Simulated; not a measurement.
# Cs3Bi (100): surface energy and levels, part 2 of 3

The task, for Cs3Bi: relax the bulk, then compute energy, relaxation and work function or band edges of the (100) face.

DFT PBEsol, scalar-relativistic, plane waves, PAW. Earlier steps stand in the parts before.

## Step 4: Band edges and mean potential of the bulk

File input.yaml:

```yaml
crystal:
  lattice:
    - [0.0, 4.5919297466, 4.5919297466]
    - [4.5919297466, 0.0, 4.5919297466]
    - [4.5919297466, 4.5919297466, 0.0]
  atoms:
    - { symbol: Bi, position: [0.0, 0.0, 0.0] }
    - { symbol: Cs, position: [0.25, 0.25, 0.25] }
    - { symbol: Cs, position: [0.75, 0.75, 0.75] }
    - { symbol: Cs, position: [0.5, 0.5, 0.5] }
basis:
  ecutwfc: 420
kpoints:
  mp_grid: { grid: [8, 8, 8] }
  band_path: { path: [VBM, CBM], npoints: 2 }
hamiltonian:
  xc: pbesol
scf:
  occupations: { method: gaussian, width: 0.01 }
output:
  forces: true
  stress: true
  eigenvalues: true
```

Run with:

```bash
dft run input.yaml --threads 4 --pin off --max-ram 10240MiB --backend cpu --events-out ev --progress --plain --runs-dir out
```

Standard output, shortened:

```text
[...]
SCF converged after 6 iterations
Free energy (F): -29000.872705 eV
[...]
E sigma→0 (E₀):  -29000.872705 eV
Fermi energy:    6.639576 eV
[...]
--- Forces (eV/Å), atoms counted from 1 ---
  atom   1  Bi    -0.00000000     0.00000000     0.00000000
  atom   2  Cs     0.00000000     0.00000000    -0.00000000
  atom   3  Cs     0.00000000    -0.00000000     0.00000000
  atom   4  Cs     0.00000000     0.00000000    -0.00000000
[...]
--- Stress (GPa, compression-positive) ---
       -0.005915       0.000000      -0.000000
       -0.000000      -0.005915      -0.000000
       -0.000000       0.000000      -0.005915
  P = ⅓ Tr σ = -0.0059 GPa (-0.059 kbar)
--- Band table (eV; the first three rows and the last of 29) ---
[... band rows left out ...]
[...]
```

Wall time 3.2 s (4 threads of Intel Xeon Platinum 8559C (Emerald Rapids), shared host); peak memory 0.62 GiB.

This run fixes the bulk's energy and where its band edges lie against its mean electrostatic potential. Its energy with the smearing taken to zero: -7250.2182 eV/atom.

## Step 5: Cutting the (100) slab

Planes are indexed in the bulk's conventional cell (Fm-3m (No. 225)), a = 9.184 Å, b = 9.184 Å, c = 9.184 Å, α = 90.00°, β = 90.00°, γ = 90.00°.

The slab is a (100) slab, 11.5 Å thick as cut, with 15 Å of vacuum; its outer planes are CsBi (top) and Cs (bottom).

The slab as cut. Layers, bottom to top:

```
plane  atoms per cell  height over the lowest (Å)
    1             Cs2                        0.00
    2            CsBi                        2.30
    3             Cs2                        4.59
    4            CsBi                        6.89
    5             Cs2                        9.18
    6            CsBi                       11.48
```

## Step 6: The slab as cut, atoms at the bulk's places

The cell repeats along c, and a dipole correction in the vacuum removes the field between the copies.

File input.yaml:

```yaml
crystal:
  lattice:
    - [6.4939693251, 0.0, 0.0]
    - [0.0, 6.4939693251, 0.0]
    - [0.0, 0.0, 26.4798243664]
  atoms:
    - { symbol: Cs, position: [0.5, 0.0, 0.283234507] }
    - { symbol: Cs, position: [0.0, 0.5, 0.283234507] }
    - { symbol: Bi, position: [0.5, 0.5, 0.3699407042] }
    - { symbol: Cs, position: [0.0, 0.0, 0.3699407042] }
    - { symbol: Cs, position: [0.0, 0.5, 0.4566469014] }
    - { symbol: Cs, position: [0.5, 0.0, 0.4566469014] }
    - { symbol: Bi, position: [0.0, 0.0, 0.5433530986] }
    - { symbol: Cs, position: [0.5, 0.5, 0.5433530986] }
    - { symbol: Cs, position: [0.5, 0.0, 0.6300592958] }
    - { symbol: Cs, position: [0.0, 0.5, 0.6300592958] }
    - { symbol: Bi, position: [0.5, 0.5, 0.716765493] }
    - { symbol: Cs, position: [0.0, 0.0, 0.716765493] }
basis:
  ecutwfc: 420
kpoints:
  mp_grid: { grid: [6, 6, 1] }
hamiltonian:
  xc: pbesol
scf:
  occupations: { method: gaussian, width: 0.05 }
output:
  forces: true
  eigenvalues: true
efield:
  axis: 3
  dipole_correction: true
  ramp_width: 0.04
```

Run with:

```bash
dft run input.yaml --threads 4 --pin off --max-ram 10240MiB --backend cpu --events-out ev --progress --plain --runs-dir out
```

Standard output:

```text
Warning: RAYON_NUM_THREADS=4 ignored (pool sized by the plan → 4); use --threads N
Engine: dft, x86_64-unknown-linux-gnu
Pseudopotentials: kind: paw
Pseudopotential: Cs, paw, valence charge 9, recommended cutoff 420 eV (normal), Cs.paw
Pseudopotential: Bi, paw, valence charge 15, recommended cutoff 420 eV (normal), Bi.paw
Functional definition: PBEsol
  exchange = pbesol_x
  correlation = pbesol_c
Crystal: 12 atoms, lattice volume = 1116.698 Å³
Basis set: ecut = 420 eV, 21821 PW (Γ), exchange–correlation on 90×90×360 points (8 copies of the dense FFT grid, shifted against one another)
Bands: 76, of which v1, the nominal top of the filled ones, is band 63 counted from 1 (62 counted from 0)
Symmetry: 8 space group operations
Space group: P4mm (ITA 99), of the structure as read, at distance tolerance 1.0e-4 Å
k-points: 10 of 36
Non-local potential: Cs, projectors of the file, l = 0: 3, l = 1: 2, l = 2: 2, l = 3: 2
Non-local potential: Bi, projectors of the file, l = 0: 2, l = 1: 2, l = 2: 2, l = 3: 2
PAW form: soft (Blöchl's): semilocal exchange-correlation on the pseudo side does not see the compensation charge
PAW frozen core: Cs, regenerated for the run's functional, and the local potential with it (the file was generated under x = pbe(κ = 0.804, μ = 0.2195149727645171), c = pbe(β = 0.06672455060314922))
PAW frozen core: Bi, regenerated for the run's functional, and the local potential with it (the file was generated under x = pbe(κ = 0.804, μ = 0.2195149727645171), c = pbe(β = 0.06672455060314922))
PAW one-centre angular grid: Cs, 194 points (default); XC on 64 Gauss nodes
PAW one-centre angular grid: Bi, 590 points (default); XC on 64 Gauss nodes
Initial density: superposition of atomic densities (neutral atoms: chi_scale 0, normalization atom), corrected by the library's trained network
Initial wavefunctions: pseudopotential atomic-orbital guess
Functional: x = pbesol(κ = 0.804, μ = 0.12345679012345678), c = pbesol(β = 0.046)
SCF iter   1: F=—  HF=-87000.679012 eV  |F-HF|=—  |Δ(HF+E_count)|=         —  Δρ=3.25e-3  dr2=5.67e0  ethr=1.77e-3  p=-0.246 e·Å  D=-3.99e-2 V/Å  ΔV_dip=1.06 eV  dr2_dipole=5.51e0  V_vac-E_F(+/−)=3.68/2.62 eV  ⟨swp⟩=17.0  Hψ=5088  notcnv=0  defer=2
efield: sawtooth ramp at fractional position 0.9800 (placed from the atoms, in the widest stretch of the axis that holds none; the zero of the levels goes with the place), width 0.0400; the density the first Hamiltonian is built on has a dipole p = -0.246 e·Å; the dipole correction subtracts the counter field D = -3.99e-2 V/Å, which shifts the + side's vacuum level by +1.06 eV against the − side's; the planar-averaged density in the ramp window peaks in size at 4.5e-5 e/Å³
preconditioner: auto → LDOS  [metal: Δε(μ)=0.013 eV  Ē_g=9.461 eV  σ=0.050 eV  W_gap=0.15  n_scr=110 (ndim 8)  ℏωp=9.8 eV  f_vac=0.424  D(μ)=6.54/eV (n_scr^D=20)  β→1.0]
SCF iter   2: F=—  HF=-87000.507780 eV  |F-HF|=—  |Δ(HF+E_count)|=   1.71e-1  Δρ=2.18e-3  dr2=1.44e0  ethr=1.77e-3  p=-0.401 e·Å  D=-6.49e-2 V/Å  ΔV_dip=1.72 eV  dr2_dipole=1.25e0  V_vac-E_F(+/−)=3.75/2.03 eV  ⟨swp⟩=2.7  Hψ=939  notcnv=0  defer=60
SCF iter   3: F=—  HF=-87000.477990 eV  |F-HF|=—  |Δ(HF+E_count)|=   2.98e-2  Δρ=8.78e-4  dr2=2.99e-1  ethr=1.14e-3  p=-0.366 e·Å  D=-5.94e-2 V/Å  ΔV_dip=1.57 eV  dr2_dipole=3.06e-1  V_vac-E_F(+/−)=3.73/2.16 eV  ⟨swp⟩=1.8  Hψ=716  notcnv=0  defer=68
SCF iter   4: F=—  HF=-87000.472418 eV  |F-HF|=—  |Δ(HF+E_count)|=   5.57e-3  Δρ=2.00e-4  dr2=4.97e-3  ethr=2.37e-4  p=-0.392 e·Å  D=-6.35e-2 V/Å  ΔV_dip=1.68 eV  dr2_dipole=4.20e-3  V_vac-E_F(+/−)=3.75/2.07 eV  ⟨swp⟩=1.5  Hψ=705  notcnv=0  defer=69
SCF iter   5: F=—  HF=-87000.472263 eV  |F-HF|=—  |Δ(HF+E_count)|=   1.55e-4  Δρ=1.23e-4  dr2=2.08e-3  ethr=3.95e-6  p=-0.396 e·Å  D=-6.42e-2 V/Å  ΔV_dip=1.70 eV  dr2_dipole=1.02e-3  V_vac-E_F(+/−)=3.76/2.06 eV  ⟨swp⟩=2.0  Hψ=788  notcnv=0  defer=69
SCF iter   6: F=—  HF=-87000.472281 eV  |F-HF|=—  |Δ(HF+E_count)|=   1.80e-5  Δρ=6.64e-5  dr2=1.94e-4  ethr=1.65e-6  p=-0.398 e·Å  D=-6.45e-2 V/Å  ΔV_dip=1.71 eV  dr2_dipole=1.15e-4  V_vac-E_F(+/−)=3.76/2.06 eV  ⟨swp⟩=1.0  Hψ=691  notcnv=0  defer=69
SCF iter   7: F=—  HF=-87000.472282 eV  |F-HF|=—  |Δ(HF+E_count)|=   1.19e-6  Δρ=3.69e-5  dr2=8.78e-5  ethr=1.54e-7  p=-0.402 e·Å  D=-6.51e-2 V/Å  ΔV_dip=1.72 eV  dr2_dipole=2.29e-7  V_vac-E_F(+/−)=3.77/2.04 eV  ⟨swp⟩=2.3  Hψ=959  notcnv=0  defer=69
SCF iter   8: F=—  HF=-87000.472182 eV  |F-HF|=—  |Δ(HF+E_count)|=   1.00e-4  Δρ=2.30e-5  dr2=5.55e-5  ethr=6.97e-8  p=-0.404 e·Å  D=-6.55e-2 V/Å  ΔV_dip=1.74 eV  dr2_dipole=1.52e-5  V_vac-E_F(+/−)=3.77/2.03 eV  ⟨swp⟩=2.1  Hψ=928  notcnv=0  defer=69
SCF iter   9: F=—  HF=-87000.472182 eV  |F-HF|=—  |Δ(HF+E_count)|=   4.58e-8  Δρ=1.05e-5  dr2=3.63e-5  ethr=4.41e-8  p=-0.406 e·Å  D=-6.58e-2 V/Å  ΔV_dip=1.74 eV  dr2_dipole=2.27e-5  V_vac-E_F(+/−)=3.77/2.03 eV  ⟨swp⟩=2.0  Hψ=760  notcnv=0  defer=69
SCF iter  10: F=—  HF=-87000.472182 eV  |F-HF|=—  |Δ(HF+E_count)|=   4.13e-7  Δρ=4.51e-6  dr2=7.84e-7  ethr=2.88e-8  p=-0.407 e·Å  D=-6.59e-2 V/Å  ΔV_dip=1.74 eV  dr2_dipole=7.89e-8  V_vac-E_F(+/−)=3.77/2.03 eV  ⟨swp⟩=1.4  Hψ=695  notcnv=0  defer=69
SCF iter  11: F=—  HF=-87000.472182 eV  |F-HF|=—  |Δ(HF+E_count)|=   1.56e-8  Δρ=2.52e-6  dr2=2.68e-7  ethr=6.22e-10  p=-0.407 e·Å  D=-6.59e-2 V/Å  ΔV_dip=1.75 eV  dr2_dipole=6.08e-8  V_vac-E_F(+/−)=3.77/2.03 eV  ⟨swp⟩=2.2  Hψ=1236  notcnv=0  defer=69
SCF iter  12: F=-87000.472182 eV  HF=-87000.472182 eV  |F-HF|=7.03e-9  |Δ(HF+E_count)|=   1.30e-8  Δρ=1.47e-6  dr2=5.54e-8  ethr=7.94e-11  p=-0.407 e·Å  D=-6.59e-2 V/Å  ΔV_dip=1.75 eV  dr2_dipole=4.75e-9  V_vac-E_F(+/−)=3.77/2.03 eV  ⟨swp⟩=23.3  Hψ=4488  notcnv=0
WARN: efield: at this solve's end the planar-averaged density reaches 2.47e-5 e/Å³ inside the ramp window [0.9422, 0.0578] (bound 1e-5 e/Å³); the window's nearer edge stands 5.97 Å from this solve's nearest atom along the axis. Its work functions, free energy, forces, stress, dipole, levels and responses can be off, and this figure does not tell by how much. A short vacuum, a low `basis.ecutwfc` or `basis.ecutrho_ratio` and negative occupations (`scf.occupations.method`) can put density there. See the manual's quickstart, § The vacuum guard
SCF 1 converged in 12 iterations: F = -87000.472182 eV  dr2 = 5.54e-8
SCF converged after 12 iterations
Free energy (F): -87000.472182 eV
Harris-Foulkes:  -87000.472182 eV  (|F-HF|=7.03e-9)
Internal energy: -87000.456150 eV  (E = F + TS)
E sigma→0 (E₀):  -87000.464166 eV
Entropy (-TS):   -0.016032 eV (-1.336 meV/atom)
Fermi energy:    2.155043 eV
Dipole field:    D = -0.065963 V/Å  (p = -0.407076 e·Å, saw-weighted, corrected)
Work function:   Φ+ = 3.7722 eV   Φ− = 2.0252 eV
Levels:          The Fermi level and band energies are counted from a zero that moves with the ramp; work functions are not
Vacuum region:   at the solve's end the planar-averaged density reaches 2.47e-5 e/Å³ inside the ramp window [0.9422, 0.0578] (bound 1e-5 e/Å³)
--- Per-component energies (eV) ---
  E_band       = -1391.955805
  E_kinetic    = 2192.532586
  E_local      = -42934.094769  (includes V_loc(G=0)·N_el)
  E_nonlocal   = 1961.987560
  E_hartree    = 20005.653107
  E_xc         = -2001.849709
  E_vxc        = -1564.446768  (∫ρ·V_xc dr)
  E_paw        = -76382.971296  (= ΣΔE_a)
  E_vpaw       = -1060.622316  (= ΣTr[D̂ρ^β])
  E_aug_tail   = -0.001412  (compensation charges beyond the density's cutoff)
  E_efield     = 0.013426  (sawtooth field / dipole correction)
  E_vefield    = 1.389893  (∫n·V_field dr)
  E_ewald      = 10156.707660
  E_core_change = 1.566697  (= ΣΔE_core)
  E_smearing   = -0.016032  (= −TS)
  E_closure    = -0.000000  (closes the sum)
  Σ components = -87000.472182   (vs F -87000.472182, Δ=0.00e0)
--- Forces (eV/Å), atoms counted from 1 ---
  atom   1  Cs     0.00000000     0.00000000    -0.20260813
  atom   2  Cs    -0.00000000     0.00000000    -0.20260813
  atom   3  Bi    -0.00000000     0.00000000    -0.16598049
  atom   4  Cs     0.00000000     0.00000000     0.47858987
  atom   5  Cs    -0.00000000     0.00000000     0.08440717
  atom   6  Cs     0.00000000     0.00000000     0.08440717
  atom   7  Bi     0.00000000     0.00000000    -0.25186448
  atom   8  Cs    -0.00000000     0.00000000     0.08040798
  atom   9  Cs     0.00000000     0.00000000     0.15251209
  atom  10  Cs    -0.00000000     0.00000000     0.15251209
  atom  11  Bi     0.00000000     0.00000000    -0.69756726
  atom  12  Cs    -0.00000000     0.00000000     0.48801838
  max |Σ_I F_I| component: 2.26e-4 eV/Å
--- Band table (eV; the first three rows and the last of 10) ---
  k-point 0: bands = ["-21.8017", "-21.4871", "-21.4633", "-21.3465", "-20.9327", "-20.7295", "-20.6997", "-20.3625", "-20.3334", "-19.3374", "-19.3310", "-19.3270", "-19.3270", "-19.3155", "-19.0480", "-19.0369", "-19.0369", "-18.9930", "-18.9911", "-18.9630", "-18.9630", "-18.9591", "-18.9570", "-18.9531", "-8.9515", "-8.9515", "-8.7589", "-8.4392", "-8.4350", "-8.4350", "-8.3107", "-8.2934", "-8.2934", "-8.2401", "-8.1062", "-8.1062", "-7.8860", "-7.8839", "-7.8839", "-7.7967", "-7.5913", "-7.5854", "-7.5854", "-7.4352", "-7.3843", "-7.3843", "-7.1696", "-7.1487", "-7.1487", "-7.1120", "-6.9917", "-6.9917", "-6.8094", "-6.5397", "0.6587", "0.9481", "1.3099", "1.3099", "1.4985", "1.7531", "1.7531", "1.8134", "2.2774", "2.2774", "2.8201", "2.9046", "2.9363", "3.1293", "3.2691", "3.4552", "3.7034", "3.7646", "4.0343", "4.0511", "4.1823", "4.1823"]
  k-point 1: bands = ["-21.7990", "-21.4866", "-21.4659", "-21.3449", "-20.9316", "-20.7285", "-20.7027", "-20.3616", "-20.3364", "-19.3375", "-19.3310", "-19.3270", "-19.3267", "-19.3155", "-19.0480", "-19.0369", "-19.0368", "-18.9931", "-18.9911", "-18.9630", "-18.9628", "-18.9592", "-18.9570", "-18.9531", "-8.9538", "-8.9431", "-8.7977", "-8.4481", "-8.4264", "-8.3917", "-8.3496", "-8.2870", "-8.2807", "-8.2393", "-8.1373", "-8.1236", "-7.9122", "-7.8792", "-7.8574", "-7.7707", "-7.6110", "-7.5771", "-7.5662", "-7.4855", "-7.4016", "-7.3014", "-7.2022", "-7.1776", "-7.1433", "-7.1047", "-7.0072", "-6.9890", "-6.7314", "-6.5427", "0.7614", "0.9547", "1.1804", "1.2269", "1.5486", "1.6664", "1.7290", "1.8912", "2.0820", "2.2048", "2.9492", "3.1642", "3.2215", "3.2663", "3.4229", "3.6593", "3.8028", "3.9165", "4.1027", "4.1068", "4.2465", "4.2869"]
  k-point 2: bands = ["-21.7936", "-21.4854", "-21.4718", "-21.3417", "-20.9295", "-20.7249", "-20.7100", "-20.3583", "-20.3437", "-19.3378", "-19.3310", "-19.3270", "-19.3262", "-19.3155", "-19.0480", "-19.0369", "-19.0365", "-18.9932", "-18.9911", "-18.9630", "-18.9622", "-18.9595", "-18.9570", "-18.9531", "-8.9482", "-8.9256", "-8.8681", "-8.4540", "-8.4096", "-8.3682", "-8.3586", "-8.3005", "-8.2644", "-8.2452", "-8.1681", "-8.1603", "-7.9416", "-7.8721", "-7.8698", "-7.6990", "-7.6512", "-7.5614", "-7.5511", "-7.4791", "-7.4455", "-7.2909", "-7.2363", "-7.1337", "-7.1257", "-7.0729", "-7.0452", "-6.9767", "-6.6372", "-6.5584", "0.8148", "0.9990", "1.1006", "1.2843", "1.3895", "1.5254", "1.7969", "1.9318", "2.0775", "2.1074", "3.0392", "3.3301", "3.6470", "3.7480", "3.8491", "3.9693", "4.0247", "4.1405", "4.2562", "4.3225", "4.4200", "4.4958"]
  k-point 9: bands = ["-21.7806", "-21.4841", "-21.4841", "-21.3340", "-20.9242", "-20.7220", "-20.7220", "-20.3559", "-20.3559", "-19.3383", "-19.3309", "-19.3259", "-19.3259", "-19.3154", "-19.0480", "-19.0363", "-19.0363", "-18.9935", "-18.9910", "-18.9619", "-18.9619", "-18.9600", "-18.9569", "-18.9530", "-9.0829", "-8.8717", "-8.8717", "-8.6388", "-8.4918", "-8.3816", "-8.3635", "-8.3635", "-8.2265", "-8.1600", "-8.1600", "-8.1162", "-8.0131", "-7.8800", "-7.8005", "-7.8005", "-7.7413", "-7.4305", "-7.4305", "-7.4119", "-7.4082", "-7.3868", "-7.2993", "-7.0520", "-7.0270", "-7.0270", "-7.0236", "-6.9287", "-6.5760", "-6.5387", "0.9542", "0.9542", "1.4488", "1.4488", "1.5931", "1.8594", "2.0081", "2.0081", "2.3050", "2.7857", "2.8432", "2.8432", "3.1973", "3.2995", "3.5346", "3.7385", "3.7385", "4.1624", "4.2115", "4.2115", "4.2780", "4.3185"]
```

Run time: 16 s. Hardware: 4 threads of Intel Xeon Platinum 8559C (Emerald Rapids), shared host; peak memory 2.1 GiB.

This gives work function 3.77 eV (top face), 2.03 eV (bottom face); dipole along +c -0.407 e·Å per cell.

Plane-averaged electrostatic potential energy of an electron across the slab, counted from the Fermi level:

(z (Å), V (eV)): (1.77, 2.02), (2.35, 2.02), (2.65, 2.01), (3.24, 2.00), (3.53, 1.98), (4.12, 1.93), (4.71, 1.81), (5.00, 1.70), (5.59, 1.32), (5.88, 0.97), (6.47, -0.88), (7.06, -4.29), (7.36, -4.87), (7.94, -4.19), (8.24, -2.85), (8.83, -1.23), (9.12, -2.89), (9.71, -6.20), (10.30, -4.13), (10.59, -1.92), (11.18, -1.51), (11.47, -3.04), (12.06, -4.27), (12.65, -3.16), (12.95, -1.63), (13.53, -1.26), (13.83, -3.33), (14.42, -5.83), (15.01, -2.83), (15.30, -0.89), (15.89, -1.76), (16.18, -3.13), (16.77, -3.90), (17.36, -2.34), (17.65, -0.75), (18.24, -1.71), (18.54, -3.86), (19.12, -5.07), (19.42, -3.34), (20.01, 1.52), (20.60, 3.23), (20.89, 3.49), (21.48, 3.69), (21.77, 3.73), (22.36, 3.76), (22.95, 3.77), (23.24, 3.77), (23.83, 3.77), (24.13, 3.77), (24.71, 3.77)

(Part 2 of 3 ends here.)
